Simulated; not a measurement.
# RbGe6: a closer look at a trial structure, part 4 of 4

This session takes a relaxed cell of RbGe6 and sets out to see whether it has a gap, which orbitals make up the states near it and how charge is shared, tighten the relaxation, test it by its phonons and get its elastic tensor.

DFT PBE, scalar-relativistic, plane waves, PAW. The steps go on from the part before.

**7. Strained cells: the elastic tensor**

File input.yaml:

```yaml
crystal:
  lattice:
    - [-3.6013727127, 3.6013727127, 3.6013727127]
    - [3.6013727127, -3.6013727127, 3.6013727127]
    - [3.6013727127, 3.6013727127, -3.6013727127]
  atoms:
    - { symbol: Rb, position: [0.0, 0.0, 0.0] }
    - { symbol: Ge, position: [0.5, 0.75, 0.25] }
    - { symbol: Ge, position: [0.75, 0.25, 0.5] }
    - { symbol: Ge, position: [0.75, 0.5, 0.25] }
    - { symbol: Ge, position: [0.5, 0.25, 0.75] }
    - { symbol: Ge, position: [0.25, 0.75, 0.5] }
    - { symbol: Ge, position: [0.25, 0.5, 0.75] }
basis:
  ecutwfc: 420
kpoints:
  mp_grid: { grid: [8, 8, 8] }
hamiltonian:
  xc: pbe
scf:
  occupations: { method: fermi_dirac, width: 0.15 }
output:
  forces: true
  stress: true
  eigenvalues: true
elastic:
  mode: relaxed_ion
  amplitude: 0.005
  stencil: two_point
```

On the command line:

```sh
$ dft run input.yaml --threads 1 --pin off --max-ram 2048MiB --backend cpu --events-out ev --progress --plain --runs-dir out
```

The log of the run:

```text
Warning: RAYON_NUM_THREADS=1 ignored (pool sized by the plan → 1); use --threads N
band count auto-derived: 61 (N_el = 93.0; filled up to band 47; 56 by the electrons, moments and atoms)
Engine: dft, aarch64-unknown-linux-gnu
Pseudopotentials: kind: paw
Pseudopotential: Rb, paw, valence charge 9, recommended cutoff 420 eV (normal), Rb.paw
Pseudopotential: Ge, paw, valence charge 14, recommended cutoff 420 eV (normal), Ge.paw
Functional definition: PBE
  parameter kappa = 0.804
  parameter beta = 0.06672455060314922
  exchange = pbe_x(kappa = kappa, mu = beta*pi^2/3)
  correlation = pbe_c(beta = beta)
Crystal: 7 atoms, lattice volume = 186.838 Å³
Basis set: ecut = 420 eV, 3589 PW (Γ), exchange–correlation on 90×90×90 points (8 copies of the dense FFT grid, shifted against one another)
Bands: 61, of which v1, the nominal top of the filled ones, is band 47 counted from 1 (46 counted from 0)
Symmetry: 48 space group operations
Space group: Im-3m (ITA 229), of the structure as read, at distance tolerance 5.7e-5 Å
k-points: 29 of 512
Non-local potential: Rb, projectors of the file, l = 0: 3, l = 1: 2, l = 2: 2
Non-local potential: Ge, projectors of the file, l = 0: 2, l = 1: 2, l = 2: 3, l = 3: 1
PAW form: soft (Blöchl's): semilocal exchange-correlation on the pseudo side does not see the compensation charge
PAW one-centre angular grid: Rb, 110 points (default); XC on 64 Gauss nodes
PAW one-centre angular grid: Ge, 590 points (default); XC on 64 Gauss nodes
Initial density: superposition of atomic densities (neutral atoms: chi_scale 0, normalization atom), corrected by the library's trained network
Initial wavefunctions: pseudopotential atomic-orbital guess
Functional: x = pbe(κ = 0.804, μ = 0.2195149727645171), c = pbe(β = 0.06672455060314922)
SCF iter   1: F=—  HF=-29037.486114 eV  |F-HF|=—  |Δ(HF+E_count)|=         —  Δρ=1.73e-3  dr2=6.11e-3  ethr=1.77e-3  ⟨swp⟩=5.9  Hψ=6739  notcnv=0  defer=9
preconditioner: auto → LDOS  [metal: Δε(μ)=0.047 eV  Ē_g=22.330 eV  σ=0.150 eV  W_gap=0.08  n_scr=42 (ndim 8)  ℏωp=25.9 eV  f_vac=0.050  D(μ)=2.11/eV (n_scr^D=12)  β→1.0]
SCF iter   2: F=—  HF=-29037.483348 eV  |F-HF|=—  |Δ(HF+E_count)|=   2.77e-3  Δρ=5.76e-4  dr2=5.71e-4  ethr=6.57e-6  ⟨swp⟩=2.7  Hψ=3420  notcnv=0  defer=9
SCF iter   3: F=—  HF=-29037.483413 eV  |F-HF|=—  |Δ(HF+E_count)|=   6.42e-5  Δρ=3.49e-4  dr2=1.31e-4  ethr=6.14e-7  ⟨swp⟩=2.0  Hψ=3106  notcnv=0  defer=9
SCF iter   4: F=—  HF=-29037.483243 eV  |F-HF|=—  |Δ(HF+E_count)|=   1.69e-4  Δρ=6.57e-5  dr2=1.12e-5  ethr=1.41e-7  ⟨swp⟩=2.0  Hψ=3047  notcnv=0  defer=9
SCF iter   5: F=—  HF=-29037.483252 eV  |F-HF|=—  |Δ(HF+E_count)|=   9.12e-6  Δρ=1.80e-5  dr2=8.18e-7  ethr=1.20e-8  ⟨swp⟩=2.0  Hψ=3051  notcnv=0  defer=9
SCF iter   6: F=—  HF=-29037.483305 eV  |F-HF|=—  |Δ(HF+E_count)|=   5.30e-5  Δρ=2.95e-6  dr2=2.24e-8  ethr=8.79e-10  ⟨swp⟩=2.0  Hψ=2516  notcnv=0  defer=9
SCF iter   7: F=—  HF=-29037.483305 eV  |F-HF|=—  |Δ(HF+E_count)|=   2.00e-8  Δρ=4.40e-7  dr2=3.30e-10  ethr=2.41e-11  ⟨swp⟩=2.0  Hψ=3127  notcnv=0  defer=9
SCF iter   8: F=—  HF=-29037.483305 eV  |F-HF|=—  |Δ(HF+E_count)|=  9.68e-10  Δρ=1.10e-7  dr2=2.23e-11  ethr=3.55e-13 (applied; sched 1.00e-12)  ⟨swp⟩=2.0  Hψ=3132  notcnv=0  defer=9
SCF iter   9: F=-29037.483305 eV  HF=-29037.483305 eV  |F-HF|=1.09e-11  |Δ(HF+E_count)|=  3.64e-11  Δρ=8.19e-9  dr2=9.60e-14  ethr=1.00e-12  ⟨swp⟩=8.5  Hψ=9246  notcnv=0
SCF 1 converged in 9 iterations: F = -29037.483305 eV  dr2 = 9.60e-14
Crystal: 7 atoms, lattice volume = 185.903 Å³
Basis set: ecut = 420 eV, 3587 PW (Γ), exchange–correlation on 90×90×90 points (8 copies of the dense FFT grid, shifted against one another)
Symmetry: 16 space group operations
k-points: 59 of 512
Initial density: handed on by an earlier stage of this run
Initial wavefunctions: pseudopotential atomic-orbital guess (no wavefunctions were taken with the density)
iter 1 solved again at ethr=6.90e-5 eV; its pass at ethr=3.10e-3 eV (dr2=6.42e-2 eV) is discarded
SCF iter   1: F=—  HF=-29037.506062 eV  |F-HF|=—  |Δ(HF+E_count)|=         —  Δρ=1.14e-2  dr2=6.95e-2  ethr=6.90e-5  ⟨swp⟩=1.2  Hψ=17997  notcnv=0
preconditioner: auto → LDOS  [metal: Δε(μ)=0.009 eV  Ē_g=22.146 eV  σ=0.150 eV  W_gap=0.02  n_scr=42 (ndim 8)  ℏωp=26.0 eV  f_vac=0.045  D(μ)=2.10/eV (n_scr^D=12)  β→1.0]
SCF iter   2: F=—  HF=-29037.496116 eV  |F-HF|=—  |Δ(HF+E_count)|=   9.95e-3  Δρ=3.64e-3  dr2=1.50e-2  ethr=6.90e-5  ⟨swp⟩=2.0  Hψ=7084  notcnv=0
SCF iter   3: F=—  HF=-29037.482935 eV  |F-HF|=—  |Δ(HF+E_count)|=   1.32e-2  Δρ=9.39e-4  dr2=8.16e-4  ethr=1.61e-5  ⟨swp⟩=2.0  Hψ=6306  notcnv=0
SCF iter   4: F=—  HF=-29037.481926 eV  |F-HF|=—  |Δ(HF+E_count)|=   1.01e-3  Δρ=1.58e-4  dr2=3.10e-5  ethr=8.77e-7  ⟨swp⟩=2.0  Hψ=6308  notcnv=0
SCF iter   5: F=—  HF=-29037.481944 eV  |F-HF|=—  |Δ(HF+E_count)|=   1.82e-5  Δρ=4.02e-5  dr2=6.94e-6  ethr=3.33e-8  ⟨swp⟩=2.0  Hψ=6315  notcnv=0
SCF iter   6: F=—  HF=-29037.481994 eV  |F-HF|=—  |Δ(HF+E_count)|=   4.92e-5  Δρ=9.39e-6  dr2=2.63e-7  ethr=7.47e-9  ⟨swp⟩=2.0  Hψ=6321  notcnv=0
SCF iter   7: F=—  HF=-29037.481994 eV  |F-HF|=—  |Δ(HF+E_count)|=   4.54e-8  Δρ=2.54e-6  dr2=2.31e-8  ethr=2.83e-10  ⟨swp⟩=2.0  Hψ=4595  notcnv=0
SCF iter   8: F=—  HF=-29037.481994 eV  |F-HF|=—  |Δ(HF+E_count)|=   1.39e-8  Δρ=4.72e-7  dr2=7.53e-10  ethr=2.49e-11  ⟨swp⟩=2.0  Hψ=6386  notcnv=0
SCF iter   9: F=—  HF=-29037.481994 eV  |F-HF|=—  |Δ(HF+E_count)|=  4.44e-10  Δρ=1.06e-7  dr2=2.17e-11  ethr=8.09e-13 (applied; sched 1.00e-12)  ⟨swp⟩=2.0  Hψ=6428  notcnv=0
SCF iter  10: F=—  HF=-29037.481994 eV  |F-HF|=—  |Δ(HF+E_count)|=  1.46e-11  Δρ=5.42e-8  dr2=4.81e-12  ethr=2.34e-14 (applied; sched 1.00e-12)  ⟨swp⟩=2.0  Hψ=6399  notcnv=0
SCF iter  11: F=—  HF=-29037.481994 eV  |F-HF|=—  |Δ(HF+E_count)|=  7.28e-12  Δρ=1.36e-8  dr2=3.52e-13  ethr=5.18e-15 (applied; sched 1.00e-12)  ⟨swp⟩=2.0  Hψ=6303  notcnv=0
SCF iter  12: F=-29037.481994 eV  HF=-29037.481994 eV  |F-HF|=0.00e0  |Δ(HF+E_count)|=  7.28e-12  Δρ=2.79e-9  dr2=1.87e-14  ethr=1.00e-12  ⟨swp⟩=4.0  Hψ=10435  notcnv=0
SCF 2 converged in 12 iterations: F = -29037.481994 eV  dr2 = 1.87e-14
relax step   1: F+E_penalty+E_count = -29037.48199358 eV  Δ(F+E_penalty+E_count) = +0.000e0 eV  max|allowed force component| = 2.642e-2 eV/Å  Δτ_max = 0.0000 Å  (12 SCF iters, accepted)
Initial wavefunctions: those handed on with the density
iter 1 solved again at ethr=2.09e-8 eV; its pass at ethr=3.10e-3 eV (dr2=1.94e-5 eV) is discarded
SCF iter   1: F=—  HF=-29037.482047 eV  |F-HF|=—  |Δ(HF+E_count)|=         —  Δρ=1.07e-4  dr2=2.05e-5  ethr=2.09e-8  ⟨swp⟩=2.0  Hψ=11980  notcnv=0
preconditioner: auto → LDOS  [metal: Δε(μ)=0.010 eV  Ē_g=22.354 eV  σ=0.150 eV  W_gap=0.02  n_scr=42 (ndim 8)  ℏωp=26.0 eV  f_vac=0.043  D(μ)=2.10/eV (n_scr^D=12)  β→1.0]
SCF iter   2: F=—  HF=-29037.482058 eV  |F-HF|=—  |Δ(HF+E_count)|=   1.05e-5  Δρ=3.17e-5  dr2=4.46e-6  ethr=2.09e-8  ⟨swp⟩=2.8  Hψ=6306  notcnv=0
SCF iter   3: F=—  HF=-29037.482104 eV  |F-HF|=—  |Δ(HF+E_count)|=   4.59e-5  Δρ=1.12e-5  dr2=7.30e-7  ethr=4.79e-9  ⟨swp⟩=2.2  Hψ=6179  notcnv=0
SCF iter   4: F=—  HF=-29037.482103 eV  |F-HF|=—  |Δ(HF+E_count)|=   1.73e-7  Δρ=2.87e-6  dr2=5.51e-8  ethr=7.85e-10  ⟨swp⟩=2.0  Hψ=4016  notcnv=0
SCF iter   5: F=—  HF=-29037.482103 eV  |F-HF|=—  |Δ(HF+E_count)|=   5.14e-9  Δρ=1.11e-6  dr2=2.42e-9  ethr=5.93e-11  ⟨swp⟩=3.0  Hψ=6831  notcnv=0
SCF iter   6: F=—  HF=-29037.482103 eV  |F-HF|=—  |Δ(HF+E_count)|=   1.54e-9  Δρ=2.10e-7  dr2=8.94e-11  ethr=2.61e-12  ⟨swp⟩=2.0  Hψ=6196  notcnv=0
SCF iter   7: F=—  HF=-29037.482103 eV  |F-HF|=—  |Δ(HF+E_count)|=  9.46e-11  Δρ=4.30e-8  dr2=3.13e-12  ethr=9.62e-14 (applied; sched 1.00e-12)  ⟨swp⟩=2.1  Hψ=4700  notcnv=0  defer=87
SCF iter   8: F=—  HF=-29037.482103 eV  |F-HF|=—  |Δ(HF+E_count)|=  7.28e-12  Δρ=1.21e-8  dr2=1.89e-13  ethr=3.37e-15 (applied; sched 1.00e-12)  ⟨swp⟩=2.0  Hψ=6284  notcnv=0  defer=107
SCF iter   9: F=-29037.482103 eV  HF=-29037.482103 eV  |F-HF|=1.46e-11  |Δ(HF+E_count)|=    0.00e0  Δρ=5.47e-9  dr2=3.50e-14  ethr=1.00e-12  ⟨swp⟩=4.0  Hψ=10556  notcnv=0
SCF 3 converged in 9 iterations: F = -29037.482103 eV  dr2 = 3.50e-14
relax step   2: F+E_penalty+E_count = -29037.48210335 eV  Δ(F+E_penalty+E_count) = -1.098e-4 eV  max|allowed force component| = 5.399e-3 eV/Å  Δτ_max = 0.0017 Å  (9 SCF iters, accepted)
SCF iter   1: F=—  HF=-29037.482053 eV  |F-HF|=—  |Δ(HF+E_count)|=         —  Δρ=2.74e-5  dr2=1.34e-6  ethr=1.46e-8  ⟨swp⟩=6.0  Hψ=8274  notcnv=0  defer=1
preconditioner: auto → LDOS  [metal: Δε(μ)=0.008 eV  Ē_g=22.354 eV  σ=0.150 eV  W_gap=0.01  n_scr=42 (ndim 8)  ℏωp=26.0 eV  f_vac=0.043  D(μ)=2.10/eV (n_scr^D=12)  β→1.0]
SCF iter   2: F=—  HF=-29037.482108 eV  |F-HF|=—  |Δ(HF+E_count)|=   5.55e-5  Δρ=7.70e-6  dr2=2.66e-7  ethr=1.44e-9  ⟨swp⟩=2.0  Hψ=4686  notcnv=0  defer=1
SCF iter   3: F=—  HF=-29037.482108 eV  |F-HF|=—  |Δ(HF+E_count)|=   4.54e-8  Δρ=2.80e-6  dr2=4.61e-8  ethr=2.86e-10  ⟨swp⟩=2.7  Hψ=6455  notcnv=0  defer=1
SCF iter   4: F=—  HF=-29037.482108 eV  |F-HF|=—  |Δ(HF+E_count)|=   1.09e-8  Δρ=7.17e-7  dr2=3.43e-9  ethr=4.96e-11  ⟨swp⟩=2.0  Hψ=4011  notcnv=0  defer=1
SCF iter   5: F=—  HF=-29037.482108 eV  |F-HF|=—  |Δ(HF+E_count)|=  3.20e-10  Δρ=2.41e-7  dr2=1.28e-10  ethr=3.69e-12  ⟨swp⟩=3.0  Hψ=6842  notcnv=0  defer=1
SCF iter   6: F=—  HF=-29037.482108 eV  |F-HF|=—  |Δ(HF+E_count)|=  5.82e-11  Δρ=5.20e-8  dr2=5.79e-12  ethr=1.37e-13 (applied; sched 1.00e-12)  ⟨swp⟩=2.0  Hψ=6196  notcnv=0  defer=89
SCF iter   7: F=—  HF=-29037.482108 eV  |F-HF|=—  |Δ(HF+E_count)|=    0.00e0  Δρ=1.11e-8  dr2=2.04e-13  ethr=6.23e-15 (applied; sched 1.00e-12)  ⟨swp⟩=2.0  Hψ=6238  notcnv=0  defer=107
SCF iter   8: F=-29037.482108 eV  HF=-29037.482108 eV  |F-HF|=1.09e-11  |Δ(HF+E_count)|=  1.09e-11  Δρ=2.35e-9  dr2=8.37e-15  ethr=1.00e-12  ⟨swp⟩=4.0  Hψ=10407  notcnv=0
SCF 4 converged in 8 iterations: F = -29037.482108 eV  dr2 = 8.37e-15
relax step   3: F+E_penalty+E_count = -29037.48210811 eV  Δ(F+E_penalty+E_count) = -4.761e-6 eV  max|allowed force component| = 2.144e-5 eV/Å  Δτ_max = 0.0004 Å  (8 SCF iters, accepted)
[... 26 lines left out ...]
relax step   1: F+E_penalty+E_count = -29037.48202644 eV  Δ(F+E_penalty+E_count) = +0.000e0 eV  max|allowed force component| = 2.503e-2 eV/Å  Δτ_max = 0.0000 Å  (12 SCF iters, accepted)
[... 12 lines left out ...]
relax step   2: F+E_penalty+E_count = -29037.48213135 eV  Δ(F+E_penalty+E_count) = -1.049e-4 eV  max|allowed force component| = 6.719e-4 eV/Å  Δτ_max = 0.0020 Å  (9 SCF iters, accepted)
[... 9 lines left out ...]
relax step   3: F+E_penalty+E_count = -29037.48213143 eV  Δ(F+E_penalty+E_count) = -7.607e-8 eV  max|allowed force component| = 2.697e-6 eV/Å  Δτ_max = 0.0001 Å  (7 SCF iters, accepted)
iter 1 solved again at ethr=1.00e-12 eV; its pass at ethr=3.10e-3 eV (dr2=1.55e-11 eV) is discarded
SCF iter   1: F=—  HF=-29037.482126 eV  |F-HF|=—  |Δ(HF+E_count)|=         —  Δρ=9.80e-8  dr2=1.47e-11  ethr=1.00e-12  ⟨swp⟩=2.1  Hψ=14461  notcnv=0
SCF iter   2: F=—  HF=-29037.482131 eV  |F-HF|=—  |Δ(HF+E_count)|=   5.49e-6  Δρ=1.00e-7  dr2=1.06e-11  ethr=1.58e-14 (applied; sched 1.00e-12)  ⟨swp⟩=3.0  Hψ=7437  notcnv=0
SCF iter   3: F=—  HF=-29037.482131 eV  |F-HF|=—  |Δ(HF+E_count)|=  1.46e-11  Δρ=4.64e-8  dr2=3.15e-12  ethr=1.14e-14 (applied; sched 1.00e-12)  ⟨swp⟩=2.0  Hψ=6300  notcnv=0
SCF iter   4: F=—  HF=-29037.482131 eV  |F-HF|=—  |Δ(HF+E_count)|=    0.00e0  Δρ=3.42e-8  dr2=1.62e-12  ethr=3.38e-15 (applied; sched 1.00e-12)  ⟨swp⟩=2.0  Hψ=3820  notcnv=0
SCF iter   5: F=—  HF=-29037.482131 eV  |F-HF|=—  |Δ(HF+E_count)|=  7.28e-12  Δρ=2.08e-8  dr2=6.54e-13  ethr=1.74e-15 (applied; sched 1.00e-12)  ⟨swp⟩=2.0  Hψ=4503  notcnv=0
SCF iter   6: F=—  HF=-29037.482131 eV  |F-HF|=—  |Δ(HF+E_count)|=  3.64e-12  Δρ=1.30e-8  dr2=2.56e-13  ethr=7.04e-16 (applied; sched 1.00e-12)  ⟨swp⟩=2.0  Hψ=4517  notcnv=0
SCF iter   7: F=-29037.482131 eV  HF=-29037.482131 eV  |F-HF|=7.28e-12  |Δ(HF+E_count)|=  3.64e-12  Δρ=5.89e-9  dr2=5.28e-14  ethr=1.00e-12  ⟨swp⟩=2.0  Hψ=11084  notcnv=0
SCF 9 converged in 7 iterations: F = -29037.482131 eV  dr2 = 5.28e-14
Crystal: 7 atoms, lattice volume = 186.836 Å³
Symmetry: 8 space group operations
k-points: 95 of 512
iter 1 solved again at ethr=2.13e-5 eV; its pass at ethr=3.10e-3 eV (dr2=1.98e-2 eV) is discarded
SCF iter   1: F=—  HF=-29037.487689 eV  |F-HF|=—  |Δ(HF+E_count)|=         —  Δρ=6.11e-3  dr2=1.97e-2  ethr=2.13e-5  ⟨swp⟩=2.0  Hψ=29699  notcnv=0
preconditioner: auto → LDOS  [metal: Δε(μ)=0.020 eV  Ē_g=22.338 eV  σ=0.150 eV  W_gap=0.03  n_scr=42 (ndim 8)  ℏωp=25.9 eV  f_vac=0.045  D(μ)=2.11/eV (n_scr^D=12)  β→1.0]
SCF iter   2: F=—  HF=-29037.483519 eV  |F-HF|=—  |Δ(HF+E_count)|=   4.17e-3  Δρ=8.64e-4  dr2=1.71e-3  ethr=2.12e-5  ⟨swp⟩=2.4  Hψ=10575  notcnv=0
SCF iter   3: F=—  HF=-29037.482996 eV  |F-HF|=—  |Δ(HF+E_count)|=   5.23e-4  Δρ=2.39e-4  dr2=2.16e-4  ethr=1.84e-6  ⟨swp⟩=2.6  Hψ=10749  notcnv=0
SCF iter   4: F=—  HF=-29037.482930 eV  |F-HF|=—  |Δ(HF+E_count)|=   6.64e-5  Δρ=3.48e-5  dr2=9.25e-7  ethr=2.32e-7  ⟨swp⟩=2.8  Hψ=10864  notcnv=0
SCF iter   5: F=—  HF=-29037.482996 eV  |F-HF|=—  |Δ(HF+E_count)|=   6.62e-5  Δρ=5.75e-6  dr2=5.73e-8  ethr=9.94e-10  ⟨swp⟩=2.0  Hψ=7490  notcnv=0
SCF iter   6: F=—  HF=-29037.482996 eV  |F-HF|=—  |Δ(HF+E_count)|=   9.08e-8  Δρ=1.80e-6  dr2=6.30e-9  ethr=6.17e-11  ⟨swp⟩=2.0  Hψ=10185  notcnv=0
SCF iter   7: F=—  HF=-29037.482996 eV  |F-HF|=—  |Δ(HF+E_count)|=   1.56e-9  Δρ=6.28e-7  dr2=7.24e-10  ethr=6.77e-12  ⟨swp⟩=2.0  Hψ=10203  notcnv=0
SCF iter   8: F=—  HF=-29037.482996 eV  |F-HF|=—  |Δ(HF+E_count)|=  5.82e-11  Δρ=1.28e-7  dr2=3.81e-11  ethr=7.78e-13 (applied; sched 1.00e-12)  ⟨swp⟩=2.0  Hψ=10193  notcnv=0
SCF iter   9: F=—  HF=-29037.482996 eV  |F-HF|=—  |Δ(HF+E_count)|=  3.64e-11  Δρ=3.40e-8  dr2=2.67e-12  ethr=4.10e-14 (applied; sched 1.00e-12)  ⟨swp⟩=2.1  Hψ=10205  notcnv=0
SCF iter  10: F=—  HF=-29037.482996 eV  |F-HF|=—  |Δ(HF+E_count)|=  1.09e-11  Δρ=7.66e-9  dr2=1.32e-13  ethr=2.88e-15 (applied; sched 1.00e-12)  ⟨swp⟩=2.0  Hψ=10174  notcnv=0
SCF iter  11: F=-29037.482996 eV  HF=-29037.482996 eV  |F-HF|=1.46e-11  |Δ(HF+E_count)|=    0.00e0  Δρ=2.20e-9  dr2=1.04e-14  ethr=1.00e-12  ⟨swp⟩=4.0  Hψ=17583  notcnv=0
SCF 10 converged in 11 iterations: F = -29037.482996 eV  dr2 = 1.04e-14
relax step   1: F+E_penalty+E_count = -29037.48299627 eV  Δ(F+E_penalty+E_count) = +0.000e0 eV  max|allowed force component| = 3.454e-2 eV/Å  Δτ_max = 0.0000 Å  (11 SCF iters, accepted)
Step cancelled. What follows is not a result of the run: it is the report of the last solve that finished, which converged after 11 SCF iterations.
Free energy (F): -29037.482996 eV
Harris-Foulkes:  -29037.482996 eV  (|F-HF|=1.46e-11)
Internal energy: -29037.326929 eV  (E = F + TS)
E sigma→0 (E₀):  -29037.404963 eV
Entropy (-TS):   -0.156067 eV (-22.295 meV/atom)
Fermi energy:    7.523157 eV
--- Per-component energies (eV) ---
  E_band       = -1048.841857
  E_kinetic    = 856.957880
  E_local      = -16740.370494  (includes V_loc(G=0)·N_el)
  E_nonlocal   = 2678.169753
  E_hartree    = 7291.568521
  E_xc         = -582.588662
  E_vxc        = -522.463865  (∫ρ·V_xc dr)
  E_paw        = -14731.569808  (= ΣΔE_a)
  E_vpaw       = -1904.274000  (= ΣTr[D̂ρ^β])
  E_aug_tail   = 0.001832  (compensation charges beyond the density's cutoff)
  E_ewald      = -7809.495951
  E_smearing   = -0.156067  (= −TS)
  E_closure    = -0.000000  (closes the sum)
  Σ components = -29037.482996   (vs F -29037.482996, Δ=0.00e0)
--- Forces (eV/Å), atoms counted from 1 ---
  atom   1  Rb     0.00000000     0.00000000     0.00000000
  atom   2  Ge     0.00000000     0.00000000     0.00000000
  atom   3  Ge     0.00000000    -0.03454167    -0.00060888
  atom   4  Ge    -0.00000000    -0.00060888    -0.03454167
  atom   5  Ge     0.00000000    -0.00000000    -0.00000000
  atom   6  Ge    -0.00000000     0.03454167     0.00060888
  atom   7  Ge     0.00000000     0.00060888     0.03454167
  max |Σ_I F_I| component: 1.91e-17 eV/Å
End of that report.
Error: SIGTERM received: cancelled by the caller after 1 completed ionic steps
```

Wall time 7.1 min (1 thread of Arm Neoverse V1, shared host).

Time ran out before the run ended; nothing from it is used below.

**8. Results**

This closing draws on all 4 parts.

| quantity | value |
| --- | --- |
| gap | none (metal) |
| states at the Fermi level | 2.31 per eV per cell |
| Bader charges | Rb +0.78, Ge -0.13 e |

There is no gap at this level. Of the projected weight within 0.25 eV of the Fermi level, the largest part is Ge 4p (71 %). Charge transfer between the atoms is strong (Bader charges up to 0.8 e).
